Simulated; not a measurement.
Runs of the program on MoPd. The structure is hexagonal, space group P-6m2 (No. 187). Conventional cell: a = 2.794 Å, b = 2.794 Å, c = 4.566 Å, α = 90.00°, β = 90.00°, γ = 120.00°. Pd (site symmetry -6m2) is surrounded by 6 Pd at 2.79 Å and 6 Mo at 2.80 Å. Mo (site symmetry -6m2) has 6 Mo at 2.79 Å and 6 Pd at 2.80 Å as nearest neighbours. The cell comes from a database or a generator and needn't be the stable form of this composition.

| potentials or basis | k mesh | cutoff (eV) | basis error allowed | pressure (GPa) |
| --- | --- | --- | --- | --- |
| all-electron LAPW, inner shells corrected to Dirac's equation | 11 × 11 × 6 | 258 | 0.001 eV/atom | -10.5 |
| all-electron LAPW, scalar-relativistic | 11 × 11 × 6 | 258 | 0.001 eV/atom | -10.5 |
| all-electron LAPW, scalar-relativistic | 8 × 8 × 4 | 258 | 0.001 eV/atom | -10.1 |
| all-electron PAW datasets made for the crystal | 11 × 11 × 6 | 280 | - | -10.5 |
| all-electron LAPW, non-relativistic | 11 × 11 × 6 | 258 | 0.001 eV/atom | (a) |

Alike in all rows: task band structure; level PBEsol; no spin polarisation; cell as given; smearing fermi-dirac 0.05 eV.

Question: Estimate the missing entries.

Answer: (a) -3.8.

Caveats: the k mesh is thin for a metal, which can move the energy by tens of meV per atom (some runs); relativity is left out, which matters for the heavier elements (some runs).

The runs don't all hold the same shells in valence.

Run times: 5 timed runs behind this (PBEsol band structure; inputs of 2 atoms) took 24 to 53 s of wall time each (median 52 s), on one thread of Arm Neoverse V2. Launch command: `dft run input.yaml --threads 1 --pin off --max-ram 3072MiB --backend cpu --events-out ev --progress --plain --runs-dir out`. The hosts were shared, and the program was a development build.
